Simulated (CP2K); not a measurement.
**Pade/SZV-MOLOPT-SR-GTH (core potential) run of CBr2F2 (dibromodifluoromethane)**

What is the vertical singlet–triplet gap of CBr2F2 (dibromodifluoromethane) at Pade/SZV-MOLOPT-SR-GTH (core potential)? 

Program for the calculation: CP2K 2026.2.

**Experimental background.**

From NIST CCCBDB, for the gas: dipole moment 0.66 D.

How close the calculation comes is told at the end.

**1. Starting point**

CBr2F2: 5 atoms, total charge 0, spin state singlet. As SMILES, `FC(F)(Br)Br`. The coordinates come from a PBE0-D4/def2-TZVP relaxation.

Bond lengths: F1–C2 1.324 Å, C2–F3 1.324 Å, C2–Br4 1.933 Å, C2–Br5 1.933 Å. Angles: F1–C2–F3 108.1°, F1–C2–Br4 109.2°, F1–C2–Br5 109.2°, F3–C2–Br4 109.2°, F3–C2–Br5 109.2°, Br4–C2–Br5 111.7°.

**2. The energy at Pade/SZV-MOLOPT-SR-GTH (core potential)**

Input file mol.inp:

```
&GLOBAL
  PROJECT_NAME mol
  RUN_TYPE ENERGY
  PRINT_LEVEL MEDIUM
&END GLOBAL

&FORCE_EVAL
  METHOD Quickstep
  &DFT
    BASIS_SET_FILE_NAME BASIS_MOLOPT
    POTENTIAL_FILE_NAME GTH_POTENTIALS
    CHARGE 0
    MULTIPLICITY 1
    &QS
      METHOD GPW
      EPS_DEFAULT 1.0E-10
    &END QS
    &MGRID
      CUTOFF 400
      REL_CUTOFF 50
      NGRIDS 4
    &END MGRID
    &POISSON
      PERIODIC NONE
      POISSON_SOLVER MULTIPOLE
    &END POISSON
    &SCF
      SCF_GUESS ATOMIC
      EPS_SCF 1.0E-06
      MAX_SCF 150
      ADDED_MOS 5
      &DIAGONALIZATION
        ALGORITHM STANDARD
      &END DIAGONALIZATION
      &MIXING
        METHOD BROYDEN_MIXING
        ALPHA 0.2
        NBUFFER 4
      &END MIXING
    &END SCF
    &XC
      &XC_FUNCTIONAL PADE
      &END XC_FUNCTIONAL
    &END XC
    &PRINT
      &MOMENTS
        PERIODIC F
        REFERENCE COM
        MAX_MOMENT 1
      &END MOMENTS
      &MO ON
        ENERGIES T
        OCCUPATION_NUMBERS T
        NDIGITS 6
        &EACH
          QS_SCF 0
        &END EACH
        ADD_LAST NUMERIC
      &END MO
      &HIRSHFELD OFF
      &END HIRSHFELD
    &END PRINT
  &END DFT
  &SUBSYS
    &CELL
      ABC [angstrom] 8.9 9.7 9.6
      PERIODIC NONE
    &END CELL
    &COORD
      UNIT bohr
      F     -1.8337902    -0.2142949     1.8638369
      C      0.0090707    -0.1655400     0.1717761
      F      1.7287215    -1.8545772     0.8439517
      Br    -1.3403827    -1.0605143    -3.1031193
      Br     1.5306782     3.1556537     0.1455089
    &END COORD
    &TOPOLOGY
      &CENTER_COORDINATES
      &END CENTER_COORDINATES
    &END TOPOLOGY
    &KIND F
      BASIS_SET SZV-MOLOPT-SR-GTH-q7
      POTENTIAL GTH-PADE-q7
    &END KIND
    &KIND C
      BASIS_SET SZV-MOLOPT-SR-GTH-q4
      POTENTIAL GTH-PADE-q4
    &END KIND
    &KIND Br
      BASIS_SET SZV-MOLOPT-SR-GTH-q7
      POTENTIAL GTH-PADE-q7
    &END KIND
  &END SUBSYS
&END FORCE_EVAL
```

The run is started by

```
$ OMP_NUM_THREADS=1 cp2k.psmp -i mol.inp > mol.out 2>&1
```

Standard output:

```text
CP2K| version string:                                       CP2K version 2026.2
 CP2K| Input file name                                                   mol.inp

[... 215 lines left out ...]
  Decoupling Energy:                                               0.0000821133
[... 9 lines left out ...]
  Decoupling Energy:                                               0.0000751470
[... 9 lines left out ...]
  Decoupling Energy:                                               0.0000901223
[... 9 lines left out ...]
  Decoupling Energy:                                               0.0000897597
[... 9 lines left out ...]
  Decoupling Energy:                                               0.0000898650
[... 17 lines left out ...]
  Core Hamiltonian energy:                                     52.58327327971941
[... 35 lines left out ...]
  Dipole moment [Debye]
[... 39 lines left out ...]
 -------------------------------------------------------------------------------
```

Wall time 24 s (1 thread of Intel Xeon Platinum 8488C (Sapphire Rapids), shared host); peak memory 0.97 GiB.

**3. The triplet at the same level**

Input file molecule.xyz:

```xyz
5

F     -0.970400    -0.113400     0.986300
C      0.004800    -0.087600     0.090900
F      0.914800    -0.981400     0.446600
Br    -0.709300    -0.561200    -1.642100
Br     0.810000     1.669900     0.077000
```

Input file calc.inp:

```
&GLOBAL
  PROJECT_NAME calc
  RUN_TYPE ENERGY
  PRINT_LEVEL MEDIUM
&END GLOBAL
&FORCE_EVAL
  METHOD Quickstep
  &DFT
    BASIS_SET_FILE_NAME BASIS_MOLOPT
    POTENTIAL_FILE_NAME GTH_POTENTIALS
    MULTIPLICITY 3
    UKS T
    &QS
      METHOD GPW
      EPS_DEFAULT 1.0E-10
    &END QS
    ! real-space grids
    &MGRID
      CUTOFF 400
      REL_CUTOFF 50
      NGRIDS 4
    &END MGRID
    ! cluster boundary conditions
    &POISSON
      PERIODIC NONE
      POISSON_SOLVER MULTIPOLE
    &END POISSON
    &SCF
      SCF_GUESS ATOMIC
      EPS_SCF 1.0E-06
      MAX_SCF 30
      &OT
        MINIMIZER DIIS
        PRECONDITIONER FULL_ALL
      &END OT
      &OUTER_SCF
        EPS_SCF 1.0E-06
        MAX_SCF 5
      &END OUTER_SCF
    &END SCF
    ! functional
    &XC
      &XC_FUNCTIONAL PADE
      &END XC_FUNCTIONAL
    &END XC
    &PRINT
      &MOMENTS
        PERIODIC F
        REFERENCE COM
        MAX_MOMENT 1
      &END MOMENTS
      &MO_CUBES
        NLUMO 5
        NHOMO -1
        WRITE_CUBE F
      &END MO_CUBES
      &HIRSHFELD OFF
      &END HIRSHFELD
    &END PRINT
  &END DFT
  &SUBSYS
    &CELL
      ABC 8.9 9.7 9.6
      PERIODIC NONE
    &END CELL
    &TOPOLOGY
      COORD_FILE_NAME molecule.xyz
      COORD_FILE_FORMAT XYZ
      &CENTER_COORDINATES
      &END CENTER_COORDINATES
    &END TOPOLOGY
    &KIND F
      BASIS_SET SZV-MOLOPT-SR-GTH-q7
      POTENTIAL GTH-PADE-q7
    &END KIND
    &KIND C
      BASIS_SET SZV-MOLOPT-SR-GTH-q4
      POTENTIAL GTH-PADE-q4
    &END KIND
    &KIND Br
      BASIS_SET SZV-MOLOPT-SR-GTH-q7
      POTENTIAL GTH-PADE-q7
    &END KIND
  &END SUBSYS
&END FORCE_EVAL
```

The run is started by

```
$ OMP_NUM_THREADS=1 cp2k.psmp -i calc.inp > calc.out 2>&1
```

Standard output:

```text
CP2K| version string:                                       CP2K version 2026.2
 CP2K| Input file name                                                  calc.inp

[... 242 lines left out ...]
  Decoupling Energy:                                               0.0001917095
[... 19 lines left out ...]
  Decoupling Energy:                                               0.0002047745
[... 19 lines left out ...]
  Decoupling Energy:                                               0.0002197089
[... 27 lines left out ...]
  outer SCF iter =    1 RMS gradient =   0.11E-02 energy =        -80.5999932354
[... 30 lines left out ...]
  Decoupling Energy:                                               0.0002759530
[... 20 lines left out ...]
  *** SCF run converged in    18 steps ***
[... 68 lines left out ...]
 OT| Eigensolver reached convergence in 1 iterations
[... 43 lines left out ...]
 -------------------------------------------------------------------------------
```

Wall time 69 s (1 thread of Intel Xeon Platinum 8488C (Sapphire Rapids), shared host); peak memory 0.72 GiB.

**4. Outcome**

Level: Pade/SZV-MOLOPT-SR-GTH (core potential).

```
                                        quantity         value
                           singlet: total energy  -80.81061 Eh
                          singlet: dipole moment        0.49 D
                            singlet: HOMO energy      -7.25 eV
                            singlet: LUMO energy      -1.99 eV
                          singlet: HOMO–LUMO gap       5.26 eV
                           triplet: total energy  -80.60332 Eh
                          triplet: dipole moment        0.80 D
     triplet: HOMO energy (highest over α and β)      -1.16 eV
                                   triplet: ⟨S²⟩         2.001
vertical energy of the triplet above the singlet      5.641 eV
```

At this shape the triplet lies 5.64 eV (544 kJ/mol) above the singlet. Mulliken charges (singlet) run from -0.22 on F3 to +0.42 on C2; they depend strongly on the basis. At Pade/SZV-MOLOPT-SR-GTH: The measured dipole moment is 0.66 D (NIST CCCBDB); the computed value is 0.17 D (25 %) too low.
